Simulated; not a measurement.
# NbInSe4: what a guessed cell relaxes into, part 2 of 2

Aim: relax a trial structure of NbInSe4 and see where it ends.

DFT PBE, scalar-relativistic, plane waves, PAW. The steps go on from the part before.

## Step 4: Relaxation repeated from the relaxed cell

Contents of input.yaml:

```yaml
crystal:
  lattice:
    - [0.0, 4.0788024851, 4.0788024851]
    - [4.0788024851, 0.0, 4.0788024851]
    - [4.0788024851, 4.0788024851, 0.0]
  atoms:
    - { symbol: Nb, position: [0.5, 0.5, 0.5], spin: 2.67 }
    - { symbol: In, position: [0.25, 0.25, 0.25] }
    - { symbol: Se, position: [0.8745070848, 0.3764787457, 0.8745070848] }
    - { symbol: Se, position: [0.8745070848, 0.8745070848, 0.3764787457] }
    - { symbol: Se, position: [0.8745070848, 0.8745070848, 0.8745070848] }
    - { symbol: Se, position: [0.3764787457, 0.8745070848, 0.8745070848] }
basis:
  ecutwfc: 420
kpoints:
  mp_grid: { grid: [8, 8, 8] }
hamiltonian:
  xc: pbe
scf:
  occupations: { method: gaussian, width: 0.1 }
output:
  forces: true
  stress: true
  eigenvalues: true
  populations: true
  write_density: true
  write_potential: true
  elf: true
  volumetric_format: npy
magnetization:
  spin_polarized: true
relax:
  adjacent_minimum: "off"
  f_tol: 0.01
  max_steps: 80
  cell: { stress_tol: 0.05 }
```

Started as:

```
> dft run input.yaml --threads 1 --pin off --max-ram 2560MiB --backend cpu --events-out ev --progress --plain --runs-dir out
```

Standard output (excerpt; [...] marks lines left out):

```text
Warning: RAYON_NUM_THREADS=1 ignored (pool sized by the plan → 1); use --threads N
[...]
Pseudopotentials: kind: paw
Pseudopotential: Nb, paw, valence charge 13, recommended cutoff 420 eV (normal), Nb.paw
Pseudopotential: In, paw, valence charge 13, recommended cutoff 420 eV (normal), In.paw
Pseudopotential: Se, paw, valence charge 16, recommended cutoff 420 eV (normal), Se.paw
Functional definition: PBE
[...]
Crystal: 6 atoms, lattice volume = 135.715 Å³
Basis set: ecut = 420 eV, 2685 PW (Γ), exchange–correlation on 80×80×80 points (8 copies of the dense FFT grid, shifted against one another)
Bands: 56, of which v1, the nominal top of the filled ones, is band 45 counted from 1 (44 counted from 0)
Symmetry: 24 space group operations
Space group: F-43m (ITA 216), of the structure as read, at distance tolerance 5.1e-5 Å
[...]
  cell:  # Å, volume = 135.7151 Å³
    - [0.0, 4.0788024851, 4.0788024851]
    - [4.0788024851, 0.0, 4.0788024851]
    - [4.0788024851, 4.0788024851, 0.0]
  atoms:
    - { symbol: Nb, position: [0.5, 0.5, 0.5] }
    - { symbol: In, position: [0.24999999999999994, 0.24999999999999994, 0.24999999999999994] }
    - { symbol: Se, position: [0.8745070847749999, 0.3764787456749997, 0.8745070847749999] }
    - { symbol: Se, position: [0.8745070847749999, 0.8745070847749999, 0.3764787456749997] }
    - { symbol: Se, position: [0.8745070847749999, 0.8745070847749999, 0.8745070847749999] }
    - { symbol: Se, position: [0.3764787456749997, 0.8745070847749999, 0.8745070847749999] }
--- Löwdin populations: 6 sites ---
  site symbol       q [e]    m [muB]
     0     Nb     12.5315     2.9057
     1     In     13.0729     0.1688
     2     Se     16.0188    -0.0273
     3     Se     16.0188    -0.0273
     4     Se     16.0188    -0.0273
     5     Se     16.0188    -0.0273
  spilling = 0.003561 (of n_electrons = 90.000000)
```

It took 1.9 min on 1 thread of Arm Neoverse V1, shared host; peak memory 0.61 GiB.

Relaxation path:

```
step  energy from step 1 (eV/cell)  largest force component (eV/Å)  pressure (GPa)  volume (Å³)
   1                        0.0000                          0.0001           -0.01       135.72
   2                        0.0000                          0.0001           -0.01       135.72
```

Step 1 is the start. Step 2 repeats the geometry before it on a plane-wave basis chosen anew for that cell, so its energy need not be comparable with the rows above.

Lengths and angles in the start's conventional setting:

|  | before | after | change |
| --- | --- | --- | --- |
| a (Å) | 8.158 | 8.158 | 0.0 % |
| b (Å) | 8.158 | 8.158 | 0.0 % |
| c (Å) | 8.158 | 8.158 | 0.0 % |
| volume (Å³/atom) | 22.62 | 22.62 | 0.0 % |
| shortest distance (Å) | 2.873 | 2.873 | 0.0 % |
| space group (0.01 Å) | F-43m | F-43m | same |

The run keeps the 24 symmetry operations of the start, so it could not have lowered the symmetry.

By site:

```
atom  moment in the atom's sphere (μB)  Löwdin electrons
 Nb1                              2.43             12.53
 In2                              0.08             13.07
 Se3                             -0.02             16.02
 Se4                             -0.02             16.02
 Se5                             -0.02             16.02
 Se6                             -0.02             16.02
```

The Löwdin counts miss 0.32 of the 90 electrons, which the atomic orbitals do not span, so they are no charges.

The maps below are laid out on this run's own conventional cell (a, b, c = 8.158, 8.158, 8.158 Å).

Density in a lattice plane of the grid's cell (edges 8.16 and 8.16 Å, at 0.125 of the third edge), which holds Se.

Ten even steps from ' ' (0.08 e/Å³) to '@' (27.66 e/Å³):
```
                                                
                                        --@@==  
                                        ==@@==  
                                          ..    
                                                
                              ..                
                            ==@@==              
                            ==@@--              
                              ..                
                                                
                                                
                --@@==                          
                ==@@==                          
                  ..                            
                                                
      ..                                        
    ==@@==                                      
    ==@@--                                      
      ..                                        
                                                
```
Columns run along the first of these edges and rows up along the second, over one cell in 24 and 20 even steps from the bottom left corner. Atoms in the plane (fractional): Se at (0.13, 0.13), Se at (0.63, 0.63), Se at (0.37, 0.37), Se at (0.87, 0.87).

ELF in the same plane.

Ten even steps from '0' (0.09) to '9' (0.79):
```
522221011112220014899998
830000112211100015995259
830001123321000003895259
720012222211123322589899
410122222101479875357897
111222221002799898522332
012332210003895259830000
111221100003895259951000
221111012222589999841002
321001478875257887410013
220014899998522221011112
100015995259830000112211
000003895259830001123321
123322589899720012222211
479875357897410122222101
799898522332111222221002
895259830000012332210003
895259951000111221100003
589999841002221111012222
257887410013321001478875
```
Columns run along the first of these edges and rows up along the second, over one cell in 24 and 20 even steps from the bottom left corner. Atoms in the plane (fractional): Se at (0.13, 0.13), Se at (0.63, 0.63), Se at (0.37, 0.37), Se at (0.87, 0.87).

Both are smooth fields of the valence electrons: close to the nuclei they are not physical.

Spin density (up less down) in a lattice plane of the grid's cell (edges 8.16 and 8.16 Å, at 0.125 of the third edge), which holds Se.

Values in e/Å³, 12 rows by 12 columns:
```
 0.00  0.00  0.00  0.01  0.03  0.08  0.11  0.06  0.02 -0.01 -0.01  0.01
-0.01  0.00  0.00  0.01  0.02  0.03  0.03  0.02  0.00  0.00  0.01 -0.01
 0.00  0.01  0.01  0.00  0.01  0.01  0.00 -0.01  0.00  0.00  0.00 -0.01
 0.03  0.03  0.02  0.01  0.00  0.00 -0.01 -0.01  0.01  0.00  0.00  0.02
 0.11  0.08  0.03  0.01  0.00  0.00  0.00  0.01 -0.01 -0.01  0.02  0.06
 0.17  0.11  0.03  0.00 -0.01  0.00  0.00  0.00 -0.01  0.00  0.03  0.11
 0.11  0.06  0.02 -0.01 -0.01  0.01  0.00  0.00  0.00  0.01  0.03  0.08
 0.03  0.02  0.00  0.00  0.01 -0.01 -0.01  0.00  0.00  0.01  0.02  0.03
 0.00 -0.01  0.00  0.00  0.00 -0.01  0.00  0.01  0.01  0.00  0.01  0.01
-0.01 -0.01  0.01  0.00  0.00  0.02  0.03  0.03  0.02  0.01  0.00  0.00
 0.00  0.01 -0.01 -0.01  0.02  0.06  0.11  0.08  0.03  0.01  0.00  0.00
 0.00  0.00 -0.01  0.00  0.03  0.11  0.17  0.11  0.03  0.00 -0.01  0.00
```
Columns run along the first of these edges and rows up along the second, over one cell in 12 and 12 even steps from the bottom left corner. Atoms in the plane (fractional): Se at (0.13, 0.13), Se at (0.63, 0.63), Se at (0.37, 0.37), Se at (0.87, 0.87).

The highest ELF values outside the cores: 0.81 beside Se, off the lines to its neighbours, 0.8 Å from Se.

## Step 5: Changed: starting moments, ecutwfc 600 eV

Contents of input.yaml:

```yaml
crystal:
  lattice:
    - [0.0, 4.0788024851, 4.0788024851]
    - [4.0788024851, 0.0, 4.0788024851]
    - [4.0788024851, 4.0788024851, 0.0]
  atoms:
    - { symbol: Nb, position: [0.5, 0.5, 0.5], spin: 2.67 }
    - { symbol: In, position: [0.25, 0.25, 0.25], spin: 2.0 }
    - { symbol: Se, position: [0.8745070848, 0.3764787457, 0.8745070848], spin: 2.0 }
    - { symbol: Se, position: [0.8745070848, 0.8745070848, 0.3764787457], spin: 3.0 }
    - { symbol: Se, position: [0.8745070848, 0.8745070848, 0.8745070848], spin: 2.0 }
    - { symbol: Se, position: [0.3764787457, 0.8745070848, 0.8745070848], spin: 2.0 }
basis:
  ecutwfc: "600 eV"
kpoints:
  mp_grid: { grid: [8, 8, 8] }
hamiltonian:
  xc: pbe
scf:
  occupations: { method: gaussian, width: 0.1 }
output:
  forces: true
  eigenvalues: true
  stress: true
magnetization:
  spin_polarized: true
```

Started as:

```
> dft run input.yaml --threads 1 --pin off --max-ram 2560MiB --backend cpu --events-out ev --progress --plain --runs-dir out
```

Standard output:

```text
Warning: where an SCF of this run starts from atoms to list the orders of its open shells, In (site 1, from 0) starts with 1.00 μB on its 5p shell, in the place of the 2.00 μB that the deck gives it: its open shells can hold no more by Hund's first rule. To start from spheres of the given moment, type scf.initial_density.shell_occupations: []
Warning: where an SCF of this run starts from atoms to list the orders of its open shells, Se (site 3, from 0) starts with 2.00 μB on its 4p shell, in the place of the 3.00 μB that the deck gives it: its open shells can hold no more by Hund's first rule. To start from spheres of the given moment, type scf.initial_density.shell_occupations: []
Warning: RAYON_NUM_THREADS=1 ignored (pool sized by the plan → 1); use --threads N
[... 10 set-up lines as earlier in the session ...]
Crystal: 6 atoms, lattice volume = 135.715 Å³
Basis set: ecut = 600 eV, 4573 PW (Γ), exchange–correlation on 96×96×96 points (8 copies of the dense FFT grid, shifted against one another)
Bands: 63, of which v1, the nominal top of the filled ones, is band 45 counted from 1 (44 counted from 0)
Symmetry: 6 space group operations
Space group: R3m (ITA 160), of the structure as read, at distance tolerance 5.1e-5 Å
Magnetic group: BNS 160.65 (UNI 1295), of the structure as read, at distance tolerance 5.1e-5 Å
k-points: 65 of 512 (time reversal used)
[... 8 set-up lines as earlier in the session ...]
Starting moments: Σ|m| = 13.67 μB on 6 of 6 sites
[... 2 set-up lines as earlier in the session ...]
SCF iter   1: F=—  HF=-32023.313769 eV  |F-HF|=—  |Δ(HF+E_count)|=         —  Δρ=5.27e-2 (↑5.27e-2 ↓3.62e-2)  dr2=5.18e0  dr2_m=2.14e0  M=4.143 μB ∫|m|=4.198 μB  β_m=0.30  ethr=3.10e-3  ⟨swp⟩=7.6  Hψ=34409  notcnv=0  defer=138
Mixer restart at iter 1: flushing history
preconditioner: auto → Kerker (q_TF=auto, 2.548 Å⁻¹)  [metal: Δε(μ)=0.010 eV  Ē_g=12.801 eV  σ=0.100 eV  W_gap=0.06  n_scr=26 (ndim 8)  ℏωp=20.7 eV  f_vac=0.000  D(μ)=5.13/eV (n_scr^D=50)]
spin=Collinear: Kerker preconditioning applied to the charge; magnetization (m = ρ↑ − ρ↓) channel mixes plain (no charge-response kernel on spin).
SCF iter   2: F=—  HF=-32022.981693 eV  |F-HF|=—  |Δ(HF+E_count)|=   3.32e-1  Δρ=3.91e-2 (↑3.91e-2 ↓2.75e-2)  dr2=2.96e0  dr2_m=1.19e0  M=3.764 μB ∫|m|=3.803 μB  β_m=0.65  ethr=3.10e-3  ⟨swp⟩=2.0  Hψ=10709  notcnv=0  defer=1021
SCF iter   3: F=—  HF=-32022.179729 eV  |F-HF|=—  |Δ(HF+E_count)|=   8.02e-1  Δρ=5.20e-3 (↑5.20e-3 ↓3.31e-3)  dr2=1.53e-1  dr2_m=4.31e-3  M=2.936 μB ∫|m|=3.296 μB  β_m=0.74  ethr=3.10e-3  ⟨swp⟩=2.5  Hψ=11449  notcnv=0  defer=1027
SCF iter   4: F=—  HF=-32022.331213 eV  |F-HF|=—  |Δ(HF+E_count)|=   1.51e-1  Δρ=3.03e-3 (↑3.03e-3 ↓2.43e-3)  dr2=9.44e-2  dr2_m=7.66e-4  M=2.950 μB ∫|m|=3.298 μB  β_m=0.87  ethr=1.70e-4  ⟨swp⟩=2.0  Hψ=12755  notcnv=0  defer=1063
SCF iter   5: F=—  HF=-32022.337036 eV  |F-HF|=—  |Δ(HF+E_count)|=   5.82e-3  Δρ=1.61e-3 (↑1.53e-3 ↓1.61e-3)  dr2=5.49e-3  dr2_m=2.08e-3  M=2.999 μB ∫|m|=3.354 μB  β_m=0.94  ethr=1.05e-4  ⟨swp⟩=2.4  Hψ=13584  notcnv=0  defer=1063
SCF iter   6: F=—  HF=-32022.344316 eV  |F-HF|=—  |Δ(HF+E_count)|=   7.28e-3  Δρ=9.41e-4 (↑9.41e-4 ↓3.87e-4)  dr2=1.41e-3  dr2_m=4.16e-4  M=3.020 μB ∫|m|=3.413 μB  β_m=0.97  ethr=6.10e-6  ⟨swp⟩=2.4  Hψ=15165  notcnv=0  defer=1057
SCF iter   7: F=—  HF=-32022.345358 eV  |F-HF|=—  |Δ(HF+E_count)|=   1.04e-3  Δρ=1.85e-4 (↑1.83e-4 ↓1.85e-4)  dr2=1.06e-4  dr2_m=1.95e-5  M=3.027 μB ∫|m|=3.424 μB  β_m=0.93  ethr=1.56e-6  ⟨swp⟩=2.5  Hψ=14406  notcnv=0  defer=1057
SCF iter   8: F=—  HF=-32022.345356 eV  |F-HF|=—  |Δ(HF+E_count)|=   2.50e-6  Δρ=1.15e-4 (↑1.15e-4 ↓9.92e-5)  dr2=1.62e-4  dr2_m=2.50e-6  M=3.029 μB ∫|m|=3.429 μB  β_m=0.96  ethr=1.18e-7  ⟨swp⟩=2.0  Hψ=14016  notcnv=0  defer=1057
SCF iter   9: F=—  HF=-32022.345364 eV  |F-HF|=—  |Δ(HF+E_count)|=   7.63e-6  Δρ=3.87e-5 (↑3.87e-5 ↓3.41e-5)  dr2=2.02e-5  dr2_m=1.84e-7  M=3.031 μB ∫|m|=3.432 μB  β_m=0.98  ethr=1.18e-7  ⟨swp⟩=1.7  Hψ=8560  notcnv=0  defer=1057
SCF iter  10: F=—  HF=-32022.345362 eV  |F-HF|=—  |Δ(HF+E_count)|=   1.60e-6  Δρ=1.56e-5 (↑1.56e-5 ↓6.87e-6)  dr2=1.11e-6  dr2_m=7.39e-8  M=3.033 μB ∫|m|=3.434 μB  β_m=0.99  ethr=2.24e-8  ⟨swp⟩=2.0  Hψ=9522  notcnv=0  defer=1057
SCF iter  11: F=—  HF=-32022.345362 eV  |F-HF|=—  |Δ(HF+E_count)|=   5.84e-8  Δρ=4.82e-6 (↑4.82e-6 ↓2.31e-6)  dr2=1.44e-7  dr2_m=5.10e-9  M=3.033 μB ∫|m|=3.434 μB  β_m=0.94  ethr=1.23e-9  ⟨swp⟩=2.5  Hψ=11643  notcnv=0  defer=1057
SCF iter  12: F=—  HF=-32022.345362 eV  |F-HF|=—  |Δ(HF+E_count)|=   3.38e-9  Δρ=1.33e-6 (↑1.33e-6 ↓1.08e-6)  dr2=1.68e-8  dr2_m=2.91e-10  M=3.033 μB ∫|m|=3.434 μB  β_m=0.79  ethr=1.60e-10  ⟨swp⟩=2.0  Hψ=13859  notcnv=0  defer=1057
SCF iter  13: F=-32022.345362 eV  HF=-32022.345362 eV  |F-HF|=1.57e-9  |Δ(HF+E_count)|=   7.04e-9  Δρ=6.91e-7 (↑6.91e-7 ↓3.34e-7)  dr2=2.20e-9  dr2_m=1.56e-10  M=3.033 μB ∫|m|=3.435 μB  ethr=1.87e-11  ⟨swp⟩=8.1  Hψ=37499  notcnv=0
SCF 1 converged in 13 iterations: F = -32022.345362 eV  dr2 = 2.20e-9
SCF converged after 13 iterations
Magnetization: 3.0327 μB (46.5163 up, 43.4837 down)
Absolute magnetization: 3.4346 μB (∫|ρ↑−ρ↓|, with the PAW one-centre terms)
Spin contamination: 0.2395 ħ² per cell (⟨S²⟩ above its minimum at these occupations)
Per-site moments (μB) at R_I (Å): [(2.427572614274543, 1.39456306114318), (0.08123987208076532, 1.3955632721373645), (-0.021132597758718633, 1.1850200047609227), (-0.021132579176874687, 1.1850200047609227), (-0.021132597758718553, 1.1850200047609227), (-0.02113259775871868, 1.1850200047609227)]
Free energy (F): -32022.345362 eV
Harris-Foulkes:  -32022.345362 eV  (|F-HF|=1.57e-9)
Internal energy: -32022.326920 eV  (E = F + TS)
E sigma→0 (E₀):  -32022.336141 eV
Entropy (-TS):   -0.018442 eV (-3.074 meV/atom)
Fermi energy:    11.424469 eV
--- Per-component energies (eV) ---
  E_band       = -1552.420558
  E_kinetic    = 1099.155936
  E_local      = -11027.248531  (includes V_loc(G=0)·N_el)
  E_nonlocal   = -1886.451373
  E_hartree    = 5249.082847
  E_xc         = -803.963676
  E_vxc        = -699.663075  (∫ρ·V_xc dr)
  E_paw        = -14873.791709  (= ΣΔE_a)
  E_vpaw       = 463.620605  (= ΣTr[D̂ρ^β])
  E_aug_tail   = -0.000496  (compensation charges beyond the density's cutoff)
  E_ewald      = -9779.109917
  E_smearing   = -0.018442  (= −TS)
  E_closure    = 0.000000  (closes the sum)
  Σ components = -32022.345362   (vs F -32022.345362, Δ=0.00e0)
--- Forces (eV/Å), atoms counted from 1 ---
  atom   1  Nb    -0.00000011    -0.00000011     0.00000011
  atom   2  In     0.00000005     0.00000005    -0.00000005
  atom   3  Se    -0.00003430     0.00003437    -0.00003437
  atom   4  Se    -0.00003435    -0.00003435     0.00003435
  atom   5  Se     0.00003437     0.00003437     0.00003430
  atom   6  Se     0.00003437    -0.00003430    -0.00003437
  max |Σ_I F_I| component: 3.38e-8 eV/Å
--- Stress (GPa, compression-positive) ---
       -0.008754       0.000001      -0.000001
        0.000001      -0.008754      -0.000001
       -0.000001      -0.000001      -0.008754
  P = ⅓ Tr σ = -0.0088 GPa (-0.088 kbar)
--- Band table (eV; the first three rows and the last of 130) ---
  k-point 0 ↑: bands = ["-44.7871", "-37.2932", "-37.2781", "-37.2781", "-37.2781", "-37.2601", "-37.2601", "-37.2562", "-37.2562", "-37.2562", "-37.2412", "-37.2412", "-37.2412", "-37.1732", "-37.1732", "-37.1732", "-37.1715", "-37.1715", "-37.1680", "-37.1680", "-37.1680", "-20.9337", "-20.9337", "-20.9337", "-4.5993", "-3.2411", "-3.2411", "-3.2411", "-3.2232", "-3.2232", "-1.0243", "-1.0243", "-1.0243", "3.4805", "5.5894", "5.5894", "5.5894", "6.6255", "6.8731", "6.8731", "10.5993", "10.5993", "10.5993", "11.8916", "11.8916", "12.2866", "12.2866", "12.2866", "12.5452", "12.5452", "12.5452", "12.9862", "13.4410", "13.4410", "13.4410", "19.1599", "19.4431", "19.4431", "19.4431", "19.7384", "19.7384", "19.8771", "19.8771"]
  k-point 1 ↑: bands = ["-44.7871", "-37.2927", "-37.2783", "-37.2779", "-37.2779", "-37.2598", "-37.2598", "-37.2565", "-37.2560", "-37.2560", "-37.2418", "-37.2418", "-37.2412", "-37.1732", "-37.1731", "-37.1731", "-37.1715", "-37.1715", "-37.1681", "-37.1681", "-37.1680", "-20.9338", "-20.9337", "-20.9337", "-4.5328", "-3.2412", "-3.2411", "-3.2411", "-3.2239", "-3.2239", "-1.2415", "-1.0353", "-1.0353", "3.7370", "5.3414", "5.6785", "5.6785", "6.9104", "6.9104", "7.1006", "10.2828", "10.4871", "10.4871", "11.6860", "11.6860", "12.0558", "12.0558", "12.2154", "12.2978", "12.8201", "12.9034", "12.9034", "13.4284", "13.4284", "13.9737", "18.6820", "19.3218", "19.3218", "19.3355", "19.6144", "19.6145", "20.4930", "20.5490"]
  k-point 2 ↑: bands = ["-44.7871", "-37.2914", "-37.2789", "-37.2776", "-37.2776", "-37.2591", "-37.2591", "-37.2571", "-37.2552", "-37.2552", "-37.2435", "-37.2435", "-37.2412", "-37.1732", "-37.1728", "-37.1728", "-37.1714", "-37.1714", "-37.1686", "-37.1686", "-37.1680", "-20.9341", "-20.9338", "-20.9338", "-4.3464", "-3.2417", "-3.2417", "-3.2407", "-3.2251", "-3.2251", "-1.7368", "-1.0615", "-1.0615", "4.1628", "5.3016", "5.8788", "5.8788", "7.0834", "7.0834", "7.8200", "9.9948", "10.0415", "10.0415", "11.3739", "11.4628", "11.4628", "11.6517", "11.6517", "12.2131", "12.3254", "13.1346", "13.1346", "13.8955", "13.8955", "15.4850", "17.1928", "18.8152", "18.8153", "19.3972", "19.6356", "19.6356", "21.8033", "21.8033"]
  k-point 64 ↓: bands = ["-43.3665", "-37.2787", "-37.2760", "-37.2690", "-37.2689", "-37.2563", "-37.2559", "-37.2534", "-37.2495", "-37.2491", "-37.2456", "-37.2447", "-37.2416", "-37.1855", "-37.1851", "-37.1845", "-37.1838", "-37.1834", "-37.1824", "-37.1823", "-37.1814", "-19.3056", "-19.3054", "-19.3052", "-3.5879", "-3.3667", "-3.2205", "-3.2126", "-3.2116", "-3.0934", "-2.8808", "-1.3027", "-1.2087", "4.8246", "5.7592", "6.6437", "7.1057", "7.3722", "7.5785", "9.4059", "9.4097", "9.6023", "10.0471", "10.1828", "11.5954", "12.0492", "12.2924", "12.8032", "13.0014", "13.2990", "13.6117", "14.1397", "14.5722", "15.3148", "15.7276", "17.5514", "17.5870", "18.5288", "19.9496", "20.3651", "20.8231", "21.9993", "22.1879"]
```

Wall time 4.2 min (1 thread of Arm Neoverse V1, shared host); peak memory 1.4 GiB.

```
    run     ending  energy change  pressure (GPa)  gap (eV)  abs. moment (μB)  force (eV/Å)  cycles     time
 step 4  converged              0             0.0      0.00              3.43          0.00       -  1.9 min
variant  converged  -0.7 meV/atom             0.0      0.00              3.43          0.00      13  4.2 min
```

Changing the spin start and cutoff moves the energy by -0.7 meV/atom.

## Step 6: Outcome

This closing draws on all 2 parts. Changes of volume or cell count from the first structure of part 1.

```
                              quantity                                                                      value
symmetry at the end (tolerance 0.05 Å)                                                space group F-43m (No. 216)
                     conventional cell  a = 8.158 Å, b = 8.158 Å, c = 8.158 Å, α = 90.00°, β = 90.00°, γ = 90.00°
                                volume                                                              22.62 Å³/atom
              energy over the elements                                                              +0.69 eV/atom
                       gap on the mesh                                                               none (metal)
                          total moment                                                               3.03 μB/cell
```

What this shows: The space group F-43m (No. 216) is kept, and the volume per atom shrinks by 6.3 % from the first guess. With a positive formation energy it can't be a ground state. No finished test with a distortion of lower symmetry is shown, so the end may be a saddle point. Other magnetic orders were not searched.
